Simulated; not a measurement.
# SiGeH6 (singlet): PBE0, B3LYP, wB97X-V over a scan of the distance Ge1–H5 along a hydrogen transfer, cc-pVDZ, part 2 of 3

Gaussian basis; cc-pVDZ, all electrons in the functionals. The steps go on from the part before.

### Step 12. B3LYP, 1.534 Å

The input, in.yaml:

```yaml
crystal:
  periodic: [false, false, false]
  atoms:
    - {symbol: Ge, position_ang: [-0.957960, 0.016507, 0.000000]}
    - {symbol: H, position_ang: [-1.469410, 1.463106, 0.000001]}
    - {symbol: H, position_ang: [-1.469410, -0.706793, 1.252791]}
    - {symbol: H, position_ang: [-1.469410, -0.706793, -1.252792]}
    - {symbol: H, position_ang: [0.576390, 0.016507, 0.000000]}
    - {symbol: Si, position_ang: [2.399040, 0.016507, 0.000000]}
    - {symbol: H, position_ang: [3.011220, -0.857778, 1.090012]}
    - {symbol: H, position_ang: [3.011220, -0.857777, -1.090013]}
basis:
  gaussian: {orbitals: cc-pVDZ}
magnetization: {spin_polarized: true, initial_magnetization: 0}
hamiltonian: {xc: {name: B3LYP}}
```

On the command line:

```
dft run in.yaml --threads 1 --pin off --events-out ev --progress --plain --max-ram 2393MiB
```

The log of the run (excerpt; [...] marks lines left out):

```text
Functional definition: B3LYP
  name "B3LYP"
  cite "Stephens, Devlin, Chabalowski & Frisch, J. Phys. Chem. 98, 11623 (1994) doi:10.1021/j100096a001"
  cite "Becke, Phys. Rev. A 38, 3098 (1988) doi:10.1103/PhysRevA.38.3098"
  cite "Lee, Yang & Parr, Phys. Rev. B 37, 785 (1988) doi:10.1103/PhysRevB.37.785"
  cite "Vosko, Wilk & Nusair, Can. J. Phys. 58, 1200 (1980) doi:10.1139/p80-159"
[...]
767 factors; integrals over basis functions are off by at most 1.3e-3 eV
[...]
mean field -64491.68317179 eV, -2370.0256425304 hartree, gradient 2.1e-5 eV, S^2 0.000000; 1 other end points of the search recorded, 0 dependent functions left out
reference -64491.68344666 eV, -2370.0256526317 hartree; 26, 26 occupied and 49, 49 virtual orbitals, 767 factors
Total energy: -64491.68344666 eV, -2370.0256526317 hartree
```

It took 4.2 s on 1 thread of AMD EPYC 7R43, shared host.

From the report: ⟨S²⟩ of the determinant 0.000 (pure singlet: 0.00).

### Step 13. B3LYP, 1.589 Å

The input, in.yaml:

```yaml
crystal:
  periodic: [false, false, false]
  atoms:
    - {symbol: Ge, position_ang: [-0.958476, 0.016507, 0.000000]}
    - {symbol: H, position_ang: [-1.469926, 1.463106, 0.000001]}
    - {symbol: H, position_ang: [-1.469926, -0.706793, 1.252791]}
    - {symbol: H, position_ang: [-1.469926, -0.706793, -1.252792]}
    - {symbol: H, position_ang: [0.630524, 0.016507, 0.000000]}
    - {symbol: Si, position_ang: [2.398524, 0.016507, 0.000000]}
    - {symbol: H, position_ang: [3.010704, -0.857778, 1.090012]}
    - {symbol: H, position_ang: [3.010704, -0.857777, -1.090013]}
basis:
  gaussian: {orbitals: cc-pVDZ}
magnetization: {spin_polarized: true, initial_magnetization: 0}
hamiltonian: {xc: {name: B3LYP}}
```

Launched as before.

The log of the run (excerpt; [...] marks lines left out):

```text
Functional definition: B3LYP
  name "B3LYP"
  cite "Stephens, Devlin, Chabalowski & Frisch, J. Phys. Chem. 98, 11623 (1994) doi:10.1021/j100096a001"
  cite "Becke, Phys. Rev. A 38, 3098 (1988) doi:10.1103/PhysRevA.38.3098"
  cite "Lee, Yang & Parr, Phys. Rev. B 37, 785 (1988) doi:10.1103/PhysRevB.37.785"
  cite "Vosko, Wilk & Nusair, Can. J. Phys. 58, 1200 (1980) doi:10.1139/p80-159"
[...]
767 factors; integrals over basis functions are off by at most 1.3e-3 eV
[...]
mean field -64491.69786112 eV, -2370.0261823534 hartree, gradient 1.3e-5 eV, S^2 0.000000; 1 other end points of the search recorded, 0 dependent functions left out
reference -64491.69813581 eV, -2370.0261924481 hartree; 26, 26 occupied and 49, 49 virtual orbitals, 767 factors
Total energy: -64491.69813581 eV, -2370.0261924481 hartree
```

Run time: 4.6 s. Hardware: 1 thread of AMD EPYC 7R43, shared host.

From the report: ⟨S²⟩ of the determinant 0.000 (pure singlet: 0.00).

From 1.534 Å: -0.3 kcal/mol.

### Step 14. B3LYP, 1.644 Å

The input, in.yaml:

```yaml
crystal:
  periodic: [false, false, false]
  atoms:
    - {symbol: Ge, position_ang: [-0.958995, 0.016507, 0.000000]}
    - {symbol: H, position_ang: [-1.470445, 1.463106, 0.000001]}
    - {symbol: H, position_ang: [-1.470445, -0.706793, 1.252791]}
    - {symbol: H, position_ang: [-1.470445, -0.706793, -1.252792]}
    - {symbol: H, position_ang: [0.685005, 0.016507, 0.000000]}
    - {symbol: Si, position_ang: [2.398005, 0.016507, 0.000000]}
    - {symbol: H, position_ang: [3.010185, -0.857778, 1.090012]}
    - {symbol: H, position_ang: [3.010185, -0.857777, -1.090013]}
basis:
  gaussian: {orbitals: cc-pVDZ}
magnetization: {spin_polarized: true, initial_magnetization: 0}
hamiltonian: {xc: {name: B3LYP}}
```

Same command.

The log of the run (excerpt; [...] marks lines left out):

```text
Functional definition: B3LYP
  name "B3LYP"
  cite "Stephens, Devlin, Chabalowski & Frisch, J. Phys. Chem. 98, 11623 (1994) doi:10.1021/j100096a001"
  cite "Becke, Phys. Rev. A 38, 3098 (1988) doi:10.1103/PhysRevA.38.3098"
  cite "Lee, Yang & Parr, Phys. Rev. B 37, 785 (1988) doi:10.1103/PhysRevB.37.785"
  cite "Vosko, Wilk & Nusair, Can. J. Phys. 58, 1200 (1980) doi:10.1139/p80-159"
[...]
767 factors; integrals over basis functions are off by at most 1.3e-3 eV
[...]
mean field -64491.67608358 eV, -2370.0253820436 hartree, gradient 1.1e-5 eV, S^2 0.000000; 1 other end points of the search recorded, 0 dependent functions left out
reference -64491.67635817 eV, -2370.0253921344 hartree; 26, 26 occupied and 49, 49 virtual orbitals, 767 factors
Total energy: -64491.67635817 eV, -2370.0253921344 hartree
```

Run time: 4.6 s. Hardware: 1 thread of AMD EPYC 7R43, shared host.

From the report: ⟨S²⟩ of the determinant 0.000 (pure singlet: 0.00).

From 1.534 Å: +0.2 kcal/mol.

### Step 15. B3LYP, 1.698 Å

The input, in.yaml:

```yaml
crystal:
  periodic: [false, false, false]
  atoms:
    - {symbol: Ge, position_ang: [-0.959505, 0.016507, 0.000000]}
    - {symbol: H, position_ang: [-1.470955, 1.463106, 0.000001]}
    - {symbol: H, position_ang: [-1.470955, -0.706793, 1.252791]}
    - {symbol: H, position_ang: [-1.470955, -0.706793, -1.252792]}
    - {symbol: H, position_ang: [0.738495, 0.016507, 0.000000]}
    - {symbol: Si, position_ang: [2.397495, 0.016507, 0.000000]}
    - {symbol: H, position_ang: [3.009675, -0.857778, 1.090012]}
    - {symbol: H, position_ang: [3.009675, -0.857777, -1.090013]}
basis:
  gaussian: {orbitals: cc-pVDZ}
magnetization: {spin_polarized: true, initial_magnetization: 0}
hamiltonian: {xc: {name: B3LYP}}
```

The command is unchanged.

The log of the run (excerpt; [...] marks lines left out):

```text
Functional definition: B3LYP
  name "B3LYP"
  cite "Stephens, Devlin, Chabalowski & Frisch, J. Phys. Chem. 98, 11623 (1994) doi:10.1021/j100096a001"
  cite "Becke, Phys. Rev. A 38, 3098 (1988) doi:10.1103/PhysRevA.38.3098"
  cite "Lee, Yang & Parr, Phys. Rev. B 37, 785 (1988) doi:10.1103/PhysRevB.37.785"
  cite "Vosko, Wilk & Nusair, Can. J. Phys. 58, 1200 (1980) doi:10.1139/p80-159"
[...]
767 factors; integrals over basis functions are off by at most 1.2e-3 eV
[...]
mean field -64491.62481613 eV, -2370.0234979995 hartree, gradient 4.0e-6 eV, S^2 0.000000; 1 other end points of the search recorded, 0 dependent functions left out
reference -64491.62509068 eV, -2370.0235080890 hartree; 26, 26 occupied and 49, 49 virtual orbitals, 767 factors
Total energy: -64491.62509068 eV, -2370.0235080890 hartree
```

Run time: 5 s. Hardware: 1 thread of AMD EPYC 7R43, shared host.

From the report: ⟨S²⟩ of the determinant 0.000 (pure singlet: 0.00).

From 1.534 Å: +1.3 kcal/mol.

### Step 16. B3LYP, 1.753 Å

The input, in.yaml:

```yaml
crystal:
  periodic: [false, false, false]
  atoms:
    - {symbol: Ge, position_ang: [-0.960024, 0.016507, 0.000000]}
    - {symbol: H, position_ang: [-1.471474, 1.463106, 0.000001]}
    - {symbol: H, position_ang: [-1.471474, -0.706793, 1.252791]}
    - {symbol: H, position_ang: [-1.471474, -0.706793, -1.252792]}
    - {symbol: H, position_ang: [0.792976, 0.016507, 0.000000]}
    - {symbol: Si, position_ang: [2.396976, 0.016507, 0.000000]}
    - {symbol: H, position_ang: [3.009156, -0.857778, 1.090012]}
    - {symbol: H, position_ang: [3.009156, -0.857777, -1.090013]}
basis:
  gaussian: {orbitals: cc-pVDZ}
magnetization: {spin_polarized: true, initial_magnetization: 0}
hamiltonian: {xc: {name: B3LYP}}
```

The command is unchanged.

The log of the run (excerpt; [...] marks lines left out):

```text
Functional definition: B3LYP
  name "B3LYP"
  cite "Stephens, Devlin, Chabalowski & Frisch, J. Phys. Chem. 98, 11623 (1994) doi:10.1021/j100096a001"
  cite "Becke, Phys. Rev. A 38, 3098 (1988) doi:10.1103/PhysRevA.38.3098"
  cite "Lee, Yang & Parr, Phys. Rev. B 37, 785 (1988) doi:10.1103/PhysRevB.37.785"
  cite "Vosko, Wilk & Nusair, Can. J. Phys. 58, 1200 (1980) doi:10.1139/p80-159"
[...]
767 factors; integrals over basis functions are off by at most 1.2e-3 eV
[...]
mean field -64491.54475874 eV, -2370.0205559448 hartree, gradient 9.1e-6 eV, S^2 0.000000; 1 other end points of the search recorded, 0 dependent functions left out
reference -64491.54503332 eV, -2370.0205660352 hartree; 26, 26 occupied and 49, 49 virtual orbitals, 767 factors
Total energy: -64491.54503332 eV, -2370.0205660352 hartree
```

Wall time 5 s (1 thread of AMD EPYC 7R43, shared host).

From the report: ⟨S²⟩ of the determinant 0.000 (pure singlet: 0.00).

From 1.534 Å: +3.2 kcal/mol.

### Step 17. B3LYP, 1.808 Å

The input, in.yaml:

```yaml
crystal:
  periodic: [false, false, false]
  atoms:
    - {symbol: Ge, position_ang: [-0.960543, 0.016507, 0.000000]}
    - {symbol: H, position_ang: [-1.471993, 1.463106, 0.000001]}
    - {symbol: H, position_ang: [-1.471993, -0.706793, 1.252791]}
    - {symbol: H, position_ang: [-1.471993, -0.706793, -1.252792]}
    - {symbol: H, position_ang: [0.847457, 0.016507, 0.000000]}
    - {symbol: Si, position_ang: [2.396457, 0.016507, 0.000000]}
    - {symbol: H, position_ang: [3.008637, -0.857778, 1.090012]}
    - {symbol: H, position_ang: [3.008637, -0.857777, -1.090013]}
basis:
  gaussian: {orbitals: cc-pVDZ}
magnetization: {spin_polarized: true, initial_magnetization: 0}
hamiltonian: {xc: {name: B3LYP}}
```

Launched as before.

The log of the run (excerpt; [...] marks lines left out):

```text
Functional definition: B3LYP
  name "B3LYP"
  cite "Stephens, Devlin, Chabalowski & Frisch, J. Phys. Chem. 98, 11623 (1994) doi:10.1021/j100096a001"
  cite "Becke, Phys. Rev. A 38, 3098 (1988) doi:10.1103/PhysRevA.38.3098"
  cite "Lee, Yang & Parr, Phys. Rev. B 37, 785 (1988) doi:10.1103/PhysRevB.37.785"
  cite "Vosko, Wilk & Nusair, Can. J. Phys. 58, 1200 (1980) doi:10.1139/p80-159"
[...]
767 factors; integrals over basis functions are off by at most 1.2e-3 eV
[...]
mean field -64491.43582665 eV, -2370.0165527640 hartree, gradient 4.4e-6 eV, S^2 0.000000; 1 other end points of the search recorded, 0 dependent functions left out
reference -64491.43610128 eV, -2370.0165628566 hartree; 26, 26 occupied and 49, 49 virtual orbitals, 767 factors
Total energy: -64491.43610128 eV, -2370.0165628566 hartree
```

It took 6.5 s on 1 thread of AMD EPYC 7R43, shared host.

From the report: ⟨S²⟩ of the determinant 0.000 (pure singlet: 0.00).

From 1.534 Å: +5.7 kcal/mol.

### Step 18. B3LYP, 1.862 Å

The input, in.yaml:

```yaml
crystal:
  periodic: [false, false, false]
  atoms:
    - {symbol: Ge, position_ang: [-0.961053, 0.016507, 0.000000]}
    - {symbol: H, position_ang: [-1.472503, 1.463106, 0.000001]}
    - {symbol: H, position_ang: [-1.472503, -0.706793, 1.252791]}
    - {symbol: H, position_ang: [-1.472503, -0.706793, -1.252792]}
    - {symbol: H, position_ang: [0.900947, 0.016507, 0.000000]}
    - {symbol: Si, position_ang: [2.395947, 0.016507, 0.000000]}
    - {symbol: H, position_ang: [3.008127, -0.857778, 1.090012]}
    - {symbol: H, position_ang: [3.008127, -0.857777, -1.090013]}
basis:
  gaussian: {orbitals: cc-pVDZ}
magnetization: {spin_polarized: true, initial_magnetization: 0}
hamiltonian: {xc: {name: B3LYP}}
```

Launched as before.

The log of the run (excerpt; [...] marks lines left out):

```text
Functional definition: B3LYP
  name "B3LYP"
  cite "Stephens, Devlin, Chabalowski & Frisch, J. Phys. Chem. 98, 11623 (1994) doi:10.1021/j100096a001"
  cite "Becke, Phys. Rev. A 38, 3098 (1988) doi:10.1103/PhysRevA.38.3098"
  cite "Lee, Yang & Parr, Phys. Rev. B 37, 785 (1988) doi:10.1103/PhysRevB.37.785"
  cite "Vosko, Wilk & Nusair, Can. J. Phys. 58, 1200 (1980) doi:10.1139/p80-159"
[...]
766 factors; integrals over basis functions are off by at most 1.2e-3 eV
[...]
mean field -64491.29685955 eV, -2370.0114458175 hartree, gradient 2.0e-6 eV, S^2 0.029797; 3 other end points of the search recorded, 0 dependent functions left out
reference -64491.29713431 eV, -2370.0114559146 hartree; 26, 26 occupied and 49, 49 virtual orbitals, 766 factors
Total energy: -64491.29713431 eV, -2370.0114559146 hartree
```

Run time: 13 s. Hardware: 1 thread of AMD EPYC 7R43, shared host.

From the report: ⟨S²⟩ of the determinant 0.030 (pure singlet: 0.00).

From 1.534 Å: +8.9 kcal/mol.

### Step 19. B3LYP, 1.917 Å

The input, in.yaml:

```yaml
crystal:
  periodic: [false, false, false]
  atoms:
    - {symbol: Ge, position_ang: [-0.961572, 0.016507, 0.000000]}
    - {symbol: H, position_ang: [-1.473022, 1.463106, 0.000001]}
    - {symbol: H, position_ang: [-1.473022, -0.706793, 1.252791]}
    - {symbol: H, position_ang: [-1.473022, -0.706793, -1.252792]}
    - {symbol: H, position_ang: [0.955428, 0.016507, 0.000000]}
    - {symbol: Si, position_ang: [2.395428, 0.016507, 0.000000]}
    - {symbol: H, position_ang: [3.007608, -0.857778, 1.090012]}
    - {symbol: H, position_ang: [3.007608, -0.857777, -1.090013]}
basis:
  gaussian: {orbitals: cc-pVDZ}
magnetization: {spin_polarized: true, initial_magnetization: 0}
hamiltonian: {xc: {name: B3LYP}}
```

Same command.

The log of the run (excerpt; [...] marks lines left out):

```text
Functional definition: B3LYP
  name "B3LYP"
  cite "Stephens, Devlin, Chabalowski & Frisch, J. Phys. Chem. 98, 11623 (1994) doi:10.1021/j100096a001"
  cite "Becke, Phys. Rev. A 38, 3098 (1988) doi:10.1103/PhysRevA.38.3098"
  cite "Lee, Yang & Parr, Phys. Rev. B 37, 785 (1988) doi:10.1103/PhysRevB.37.785"
  cite "Vosko, Wilk & Nusair, Can. J. Phys. 58, 1200 (1980) doi:10.1139/p80-159"
[...]
766 factors; integrals over basis functions are off by at most 1.3e-3 eV
[...]
mean field -64491.12391837 eV, -2370.0050903462 hartree, gradient 1.0e-5 eV, S^2 0.187464; 3 other end points of the search recorded, 0 dependent functions left out
reference -64491.12419347 eV, -2370.0051004561 hartree; 26, 26 occupied and 49, 49 virtual orbitals, 766 factors
Total energy: -64491.12419347 eV, -2370.0051004561 hartree
```

Wall time 9.5 s (1 thread of AMD EPYC 7R43, shared host).

From the report: ⟨S²⟩ of the determinant 0.187 (pure singlet: 0.00).

From 1.534 Å: +12.9 kcal/mol.

### Step 20. wB97X-V, 1.427 Å

The input, in.yaml:

```yaml
crystal:
  periodic: [false, false, false]
  atoms:
    - {symbol: Ge, position_ang: [-0.956947, 0.016507, 0.000000]}
    - {symbol: H, position_ang: [-1.468397, 1.463106, 0.000001]}
    - {symbol: H, position_ang: [-1.468396, -0.706793, 1.252791]}
    - {symbol: H, position_ang: [-1.468397, -0.706793, -1.252792]}
    - {symbol: H, position_ang: [0.470053, 0.016507, 0.000000]}
    - {symbol: Si, position_ang: [2.400053, 0.016507, 0.000000]}
    - {symbol: H, position_ang: [3.012234, -0.857778, 1.090012]}
    - {symbol: H, position_ang: [3.012233, -0.857777, -1.090013]}
basis:
  gaussian: {orbitals: cc-pVDZ}
magnetization: {spin_polarized: true, initial_magnetization: 0}
hamiltonian: {xc: {name: wB97X-V}}
```

Launched as before.

The log of the run (excerpt; [...] marks lines left out):

```text
Functional definition: wB97X-V
  name "wB97X-V"
  cite "Mardirossian & Head-Gordon, Phys. Chem. Chem. Phys. 16, 9904 (2014) doi:10.1039/C3CP54374A"
  cite "Becke, J. Chem. Phys. 107, 8554 (1997) doi:10.1063/1.475007"
  cite "Vydrov & Van Voorhis, J. Chem. Phys. 133, 244103 (2010) doi:10.1063/1.3521275"
[...]
      + integral(e_c_pw_opposite_spin*poly(b97_u_opposite, cos0, cos1)) + vv10(b, c)
768 factors; integrals over basis functions are off by at most 1.3e-3 eV
263 factors; integrals over basis functions are off by at most 8.8e-6 eV
[...]
mean field -64482.82848264 eV, -2369.7002387061 hartree, gradient 1.5e-5 eV, S^2 0.000000; 1 other end points of the search recorded, 0 dependent functions left out
reference -64482.82848078 eV, -2369.7002386376 hartree; 26, 26 occupied and 49, 49 virtual orbitals, 768 factors
Total energy: -64482.82848078 eV, -2369.7002386376 hartree
```

Wall time 18 s (1 thread of AMD EPYC 7R43, shared host); peak memory 0.32 GiB.

From the report: ⟨S²⟩ of the determinant 0.000 (pure singlet: 0.00).

### Step 21. wB97X-V, 1.534 Å

The input, in.yaml:

```yaml
crystal:
  periodic: [false, false, false]
  atoms:
    - {symbol: Ge, position_ang: [-0.957960, 0.016507, 0.000000]}
    - {symbol: H, position_ang: [-1.469410, 1.463106, 0.000001]}
    - {symbol: H, position_ang: [-1.469410, -0.706793, 1.252791]}
    - {symbol: H, position_ang: [-1.469410, -0.706793, -1.252792]}
    - {symbol: H, position_ang: [0.576390, 0.016507, 0.000000]}
    - {symbol: Si, position_ang: [2.399040, 0.016507, 0.000000]}
    - {symbol: H, position_ang: [3.011220, -0.857778, 1.090012]}
    - {symbol: H, position_ang: [3.011220, -0.857777, -1.090013]}
basis:
  gaussian: {orbitals: cc-pVDZ}
magnetization: {spin_polarized: true, initial_magnetization: 0}
hamiltonian: {xc: {name: wB97X-V}}
```

The command is unchanged.

The log of the run (excerpt; [...] marks lines left out):

```text
Functional definition: wB97X-V
  name "wB97X-V"
  cite "Mardirossian & Head-Gordon, Phys. Chem. Chem. Phys. 16, 9904 (2014) doi:10.1039/C3CP54374A"
  cite "Becke, J. Chem. Phys. 107, 8554 (1997) doi:10.1063/1.475007"
  cite "Vydrov & Van Voorhis, J. Chem. Phys. 133, 244103 (2010) doi:10.1063/1.3521275"
[...]
      + integral(e_c_pw_opposite_spin*poly(b97_u_opposite, cos0, cos1)) + vv10(b, c)
767 factors; integrals over basis functions are off by at most 1.3e-3 eV
262 factors; integrals over basis functions are off by at most 1.0e-5 eV
[...]
mean field -64482.95977595 eV, -2369.7050636463 hartree, gradient 1.9e-5 eV, S^2 0.000000; 1 other end points of the search recorded, 0 dependent functions left out
reference -64482.95977409 eV, -2369.7050635778 hartree; 26, 26 occupied and 49, 49 virtual orbitals, 767 factors
Total energy: -64482.95977409 eV, -2369.7050635778 hartree
```

It took 14 s on 1 thread of AMD EPYC 7R43, shared host; peak memory 0.33 GiB.

From the report: ⟨S²⟩ of the determinant 0.000 (pure singlet: 0.00).

### Step 22. wB97X-V, 1.589 Å

The input, in.yaml:

```yaml
crystal:
  periodic: [false, false, false]
  atoms:
    - {symbol: Ge, position_ang: [-0.958476, 0.016507, 0.000000]}
    - {symbol: H, position_ang: [-1.469926, 1.463106, 0.000001]}
    - {symbol: H, position_ang: [-1.469926, -0.706793, 1.252791]}
    - {symbol: H, position_ang: [-1.469926, -0.706793, -1.252792]}
    - {symbol: H, position_ang: [0.630524, 0.016507, 0.000000]}
    - {symbol: Si, position_ang: [2.398524, 0.016507, 0.000000]}
    - {symbol: H, position_ang: [3.010704, -0.857778, 1.090012]}
    - {symbol: H, position_ang: [3.010704, -0.857777, -1.090013]}
basis:
  gaussian: {orbitals: cc-pVDZ}
magnetization: {spin_polarized: true, initial_magnetization: 0}
hamiltonian: {xc: {name: wB97X-V}}
```

Launched as before.

The log of the run (excerpt; [...] marks lines left out):

```text
Functional definition: wB97X-V
  name "wB97X-V"
  cite "Mardirossian & Head-Gordon, Phys. Chem. Chem. Phys. 16, 9904 (2014) doi:10.1039/C3CP54374A"
  cite "Becke, J. Chem. Phys. 107, 8554 (1997) doi:10.1063/1.475007"
  cite "Vydrov & Van Voorhis, J. Chem. Phys. 133, 244103 (2010) doi:10.1063/1.3521275"
[...]
      + integral(e_c_pw_opposite_spin*poly(b97_u_opposite, cos0, cos1)) + vv10(b, c)
767 factors; integrals over basis functions are off by at most 1.3e-3 eV
262 factors; integrals over basis functions are off by at most 1.0e-5 eV
[...]
mean field -64482.94704920 eV, -2369.7045959469 hartree, gradient 2.1e-5 eV, S^2 0.000000; 1 other end points of the search recorded, 0 dependent functions left out
reference -64482.94704734 eV, -2369.7045958784 hartree; 26, 26 occupied and 49, 49 virtual orbitals, 767 factors
Total energy: -64482.94704734 eV, -2369.7045958784 hartree
```

Wall time 15 s (1 thread of AMD EPYC 7R43, shared host); peak memory 0.32 GiB.

From the report: ⟨S²⟩ of the determinant 0.000 (pure singlet: 0.00).

From 1.534 Å: +0.3 kcal/mol.

### Step 23. wB97X-V, 1.644 Å

The input, in.yaml:

```yaml
crystal:
  periodic: [false, false, false]
  atoms:
    - {symbol: Ge, position_ang: [-0.958995, 0.016507, 0.000000]}
    - {symbol: H, position_ang: [-1.470445, 1.463106, 0.000001]}
    - {symbol: H, position_ang: [-1.470445, -0.706793, 1.252791]}
    - {symbol: H, position_ang: [-1.470445, -0.706793, -1.252792]}
    - {symbol: H, position_ang: [0.685005, 0.016507, 0.000000]}
    - {symbol: Si, position_ang: [2.398005, 0.016507, 0.000000]}
    - {symbol: H, position_ang: [3.010185, -0.857778, 1.090012]}
    - {symbol: H, position_ang: [3.010185, -0.857777, -1.090013]}
basis:
  gaussian: {orbitals: cc-pVDZ}
magnetization: {spin_polarized: true, initial_magnetization: 0}
hamiltonian: {xc: {name: wB97X-V}}
```

The command is unchanged.

The log of the run (excerpt; [...] marks lines left out):

```text
Functional definition: wB97X-V
  name "wB97X-V"
  cite "Mardirossian & Head-Gordon, Phys. Chem. Chem. Phys. 16, 9904 (2014) doi:10.1039/C3CP54374A"
  cite "Becke, J. Chem. Phys. 107, 8554 (1997) doi:10.1063/1.475007"
  cite "Vydrov & Van Voorhis, J. Chem. Phys. 133, 244103 (2010) doi:10.1063/1.3521275"
[...]
      + integral(e_c_pw_opposite_spin*poly(b97_u_opposite, cos0, cos1)) + vv10(b, c)
767 factors; integrals over basis functions are off by at most 1.3e-3 eV
262 factors; integrals over basis functions are off by at most 1.0e-5 eV
[...]
mean field -64482.89341669 eV, -2369.7026249885 hartree, gradient 9.2e-6 eV, S^2 0.000000; 1 other end points of the search recorded, 0 dependent functions left out
reference -64482.89341483 eV, -2369.7026249200 hartree; 26, 26 occupied and 49, 49 virtual orbitals, 767 factors
Total energy: -64482.89341483 eV, -2369.7026249200 hartree
```

Wall time 20 s (1 thread of AMD EPYC 7R43, shared host); peak memory 0.33 GiB.

From the report: ⟨S²⟩ of the determinant 0.000 (pure singlet: 0.00).

From 1.534 Å: +1.5 kcal/mol.

(Continued in part 3 of 3.)
